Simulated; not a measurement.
# LiPb: structure types compared, part 2 of 3

Which of 2 starting structures gives the lowest energy for LiPb? Each is relaxed alike.

DFT PBE, scalar-relativistic, plane waves, PAW.

**4. A loose first relaxation (candidate A)**

input.yaml reads:

```yaml
crystal:
  lattice:
    - [3.5764773823, 0.0, 0.0]
    - [0.0, 3.5764773823, 0.0]
    - [0.0, 0.0, 3.5764773823]
  atoms:
    - { symbol: Li, position: [0.5, 0.5, 0.5] }
    - { symbol: Pb, position: [0.0, 0.0, 0.0] }
basis:
  ecutwfc: 420
kpoints:
  mp_grid: { grid: [6, 6, 6] }
hamiltonian:
  xc: pbe
scf:
  occupations: { method: gaussian, width: 0.1 }
  lower_state_search: "off"
output:
  forces: true
  stress: true
  eigenvalues: true
relax:
  adjacent_minimum: "off"
  f_tol: 0.04
  max_steps: 70
  cell: { stress_tol: 0.4 }
```

Launch:

```
$ dft run input.yaml --threads 1 --pin off --max-ram 2560MiB --backend cpu --events-out ev --progress --plain --runs-dir out
```

The log of the run, cut to the lines that bear on the results:

```text
Warning: RAYON_NUM_THREADS=1 ignored (pool sized by the plan → 1); use --threads N
[...]
Pseudopotentials: kind: paw
Pseudopotential: Li, paw, valence charge 3, recommended cutoff 420 eV (normal), Li.paw
Pseudopotential: Pb, paw, valence charge 14, recommended cutoff 420 eV (normal), Pb.paw
Functional definition: PBE
[...]
Crystal: 2 atoms, lattice volume = 45.747 Å³
[...]
--- Relaxed structure (1 steps of the walk, 1 accepted, 1 SCFs on fresh bases) ---
  F+E_penalty+E_count = -12111.68034700 eV   max|allowed force component| = 9.861e-30 eV/Å   (the final SCF, on the basis selected at the relaxed cell)
  cell:  # Å, volume = 45.7474 Å³
    - [3.5764773823, 0.0, 0.0]
    - [0.0, 3.5764773823, 0.0]
    - [0.0, 0.0, 3.5764773823]
  atoms:
    - { symbol: Li, position: [0.5, 0.5, 0.5] }
    - { symbol: Pb, position: [0.0, 0.0, 0.0] }
```

Wall time 2.9 s (1 thread of Intel Xeon Platinum 8488C (Sapphire Rapids), shared host); peak memory 0.34 GiB.

Step by step:

```
step  energy from step 1 (eV/cell)  largest force component (eV/Å)  pressure (GPa)  volume (Å³)
   1                        0.0000                          0.0000           -0.39        45.75
   2                        0.0000                          0.0000           -0.39        45.75
```

Step 1 is the start. Step 2 repeats the geometry before it on a plane-wave basis chosen anew for that cell, so its energy need not be comparable with the rows above.

|  | before | after | change |
| --- | --- | --- | --- |
| a (Å) | 3.576 | 3.576 | 0.0 % |
| b (Å) | 3.576 | 3.576 | 0.0 % |
| c (Å) | 3.576 | 3.576 | 0.0 % |
| volume (Å³/atom) | 22.87 | 22.87 | 0.0 % |
| shortest distance (Å) | 3.097 | 3.097 | 0.0 % |
| space group (0.01 Å) | Pm-3m | Pm-3m | same |

The run keeps the 48 symmetry operations of the start, so it could not have lowered the symmetry.

**5. Relaxing cell and atoms (candidate A)**

Edit input.yaml of step 4 so:

```diff
@@ -11,3 +11,3 @@
 kpoints:
-  mp_grid: { grid: [6, 6, 6] }
+  mp_grid: { grid: [16, 16, 16] }
 hamiltonian:
@@ -16,3 +16,2 @@
   occupations: { method: gaussian, width: 0.1 }
-  lower_state_search: "off"
 output:
@@ -23,4 +22,4 @@
   adjacent_minimum: "off"
-  f_tol: 0.04
-  max_steps: 70
-  cell: { stress_tol: 0.4 }
+  f_tol: 0.01
+  max_steps: 80
+  cell: { stress_tol: 0.05 }
```

Launch:

```
$ dft run input.yaml --threads 1 --pin off --max-ram 2560MiB --backend cpu --events-out ev --progress --plain --runs-dir out
```

The log of the run, cut to the lines that bear on the results:

```text
Warning: RAYON_NUM_THREADS=1 ignored (pool sized by the plan → 1); use --threads N
[...]
Pseudopotentials: kind: paw
Pseudopotential: Li, paw, valence charge 3, recommended cutoff 420 eV (normal), Li.paw
Pseudopotential: Pb, paw, valence charge 14, recommended cutoff 420 eV (normal), Pb.paw
Functional definition: PBE
[...]
Crystal: 2 atoms, lattice volume = 45.747 Å³
[...]
  F+E_penalty+E_count = -12111.64905243 eV   max|allowed force component| = 8.505e-31 eV/Å   (the final SCF, on the basis selected at the relaxed cell)
  cell:  # Å, volume = 45.5537 Å³
    - [3.5714228007123157, -8.626561209234493e-35, 8.024708101613482e-36]
    - [-8.626561209234493e-35, 3.5714228007123157, 0.0]
    - [8.024708101613482e-36, 0.0, 3.5714228007123157]
  atoms:
    - { symbol: Li, position: [0.5, 0.5, 0.5] }
    - { symbol: Pb, position: [-5.6093658954253375e-37, 1.9282195265524597e-37, 3.505853684640836e-38] }
```

Run time: 16 s. Hardware: 1 thread of Intel Xeon Platinum 8488C (Sapphire Rapids), shared host; peak memory 0.43 GiB.

Relaxation path:

| step | energy from step 1 (eV/cell) | largest force component (eV/Å) | pressure (GPa) | volume (Å³) |
| --- | --- | --- | --- | --- |
| 1 | 0.0000 | 0.0000 | -0.12 | 45.75 |
| 2 | -0.0001 | 0.0000 | 0.02 | 45.55 |
| 3 | -0.0001 | 0.0000 | 0.02 | 45.55 |

Step 1 is the start. Step 3 repeats the geometry before it on a plane-wave basis chosen anew for that cell, so its energy need not be comparable with the rows above.

|  | before | after | change |
| --- | --- | --- | --- |
| a (Å) | 3.576 | 3.571 | -0.1 % |
| b (Å) | 3.576 | 3.571 | -0.1 % |
| c (Å) | 3.576 | 3.571 | -0.1 % |
| volume (Å³/atom) | 22.87 | 22.78 | -0.4 % |
| shortest distance (Å) | 3.097 | 3.093 | -0.1 % |
| space group (0.01 Å) | Pm-3m | Pm-3m | same |

The run keeps the 48 symmetry operations of the start, so it could not have lowered the symmetry.

**6. Changed: ecutwfc 400 eV**

input.yaml reads:

```yaml
crystal:
  lattice:
    - [3.5714228007, 0.0, 0.0]
    - [0.0, 3.5714228007, 0.0]
    - [0.0, 0.0, 3.5714228007]
  atoms:
    - { symbol: Li, position: [0.5, 0.5, 0.5] }
    - { symbol: Pb, position: [0.0, 0.0, 0.0] }
basis:
  ecutwfc: "400 eV"
kpoints:
  mp_grid: { grid: [16, 16, 16] }
hamiltonian:
  xc: pbe
scf:
  occupations: { method: gaussian, width: 0.1 }
output:
  forces: true
  eigenvalues: true
  stress: true
```

Launch:

```
$ dft run input.yaml --threads 1 --pin off --max-ram 2560MiB --backend cpu --events-out ev --progress --plain --runs-dir out
```

The log of the run, cut to the lines that bear on the results:

```text
Warning: basis.ecutwfc = 400 eV is below the records' recommended 420 eV, and the density's cutoff is lower with it unless basis.ecutrho_ratio is high enough to keep the records' density cutoff: compare with a run at a higher cutoff
Warning: RAYON_NUM_THREADS=1 ignored (pool sized by the plan → 1); use --threads N
[...]
Pseudopotentials: kind: paw
Pseudopotential: Li, paw, valence charge 3, recommended cutoff 420 eV (normal), Li.paw
Pseudopotential: Pb, paw, valence charge 14, recommended cutoff 420 eV (normal), Pb.paw
Functional definition: PBE
[...]
Entropy (-TS):   -0.004057 eV (-2.029 meV/atom)
Fermi energy:    7.904107 eV
[...]
--- Forces (eV/Å), atoms counted from 1 ---
  atom   1  Li     0.00000000    -0.00000000    -0.00000000
  atom   2  Pb    -0.00000000     0.00000000     0.00000000
[...]
--- Stress (GPa, compression-positive) ---
        0.017403       0.000000       0.000000
        0.000000       0.017403       0.000000
        0.000000       0.000000       0.017403
  P = ⅓ Tr σ = 0.0174 GPa (0.174 kbar)
--- Band table (eV; the first three rows and the last of 165) ---
  k-point 0: bands = ["-38.7873", "-8.9415", "-8.9415", "-8.7188", "-8.7188", "-8.7188", "-2.4251", "10.1637", "10.1637", "10.1637", "13.0930", "14.2859", "14.2859"]
[...]
```

Wall time 3.6 s (1 thread of Intel Xeon Platinum 8488C (Sapphire Rapids), shared host); peak memory 0.4 GiB.

```csv
run,ending,energy change,pressure (GPa),gap (eV),force (eV/Å),cycles,time
step 5,converged,0,0.0,0.00,0.00,-,16 s
variant,converged,+0.1 meV/atom,0.0,0.00,0.00,6,3.6 s
```

Changing the cutoff leaves the energy as it was (+0.1 meV/atom).

**7. Candidate B: CuAu (L1_0) type (P4/mmm, No. 123)**

It takes space group P4/mmm (No. 123, tetragonal). Conventional cell: a = 3.253 Å, b = 3.253 Å, c = 4.264 Å, α = 90.00°, β = 90.00°, γ = 90.00°. Li (site symmetry 4/mmm) is surrounded by 8 Pb at 3.14 Å and 4 Li at 3.25 Å. Pb (site symmetry 4/mmm) is surrounded by 8 Li at 3.14 Å and 4 Pb at 3.25 Å.

```cif
data_structure
_symmetry_space_group_name_H-M 'P4/mmm'
_symmetry_Int_Tables_number 123
_cell_length_a 3.2530
_cell_length_b 3.2530
_cell_length_c 4.2637
_cell_angle_alpha 90.000
_cell_angle_beta 90.000
_cell_angle_gamma 90.000
_cell_volume 45.12
loop_
_atom_site_label
_atom_site_type_symbol
_atom_site_symmetry_multiplicity
_atom_site_Wyckoff_symbol
_atom_site_fract_x
_atom_site_fract_y
_atom_site_fract_z
_atom_site_occupancy
Li1 Li 1 d 0.50000 0.50000 0.50000 1
Pb1 Pb 1 a 0.00000 0.00000 0.00000 1
```

**8. A first look at the start (candidate B)**

input.yaml reads:

```yaml
crystal:
  lattice:
    - [3.2529820853, 0.0, 0.0]
    - [0.0, 3.2529820853, 0.0]
    - [0.0, 0.0, 4.2637300904]
  atoms:
    - { symbol: Li, position: [0.5, 0.5, 0.5] }
    - { symbol: Pb, position: [0.0, 0.0, 0.0] }
basis:
  ecutwfc: 420
kpoints:
  mp_grid: { grid: [6, 6, 4] }
hamiltonian:
  xc: pbe
scf:
  occupations: { method: gaussian, width: 0.1 }
  lower_state_search: "off"
output:
  forces: true
  stress: true
  eigenvalues: true
```

Launch:

```
$ dft run input.yaml --threads 1 --pin off --max-ram 2560MiB --backend cpu --events-out ev --progress --plain --runs-dir out
```

The log of the run, cut to the lines that bear on the results:

```text
[...]
SCF converged after 6 iterations
Free energy (F): -12111.624147 eV
[...]
E sigma→0 (E₀):  -12111.622668 eV
Entropy (-TS):   -0.002958 eV (-1.479 meV/atom)
Fermi energy:    7.899641 eV
[...]
--- Forces (eV/Å), atoms counted from 1 ---
  atom   1  Li     0.00000000    -0.00000000    -0.00000000
  atom   2  Pb    -0.00000000     0.00000000     0.00000000
[...]
--- Stress (GPa, compression-positive) ---
        2.766105       0.000000       0.000000
        0.000000       2.766105       0.000000
        0.000000       0.000000      -0.661234
  P = ⅓ Tr σ = 1.6237 GPa (16.237 kbar)
--- Band table (eV; the first three rows and the last of 30) ---
  k-point 0: bands = ["-38.6504", "-9.0766", "-8.8386", "-8.5968", "-8.5968", "-8.5418", "-2.6289", "7.1168", "10.4817", "12.4346", "12.4346", "16.3652", "16.4562"]
[...]
```

Wall time 1.5 s (1 thread of Intel Xeon Platinum 8488C (Sapphire Rapids), shared host); peak memory 0.33 GiB.

Read-out: pressure 1.6 GPa, largest force 0.00 eV/Å, gap on this mesh none (metal). By this gap the next run takes a mesh of 18×18×14.

(Part 2 of 3 ends here.)
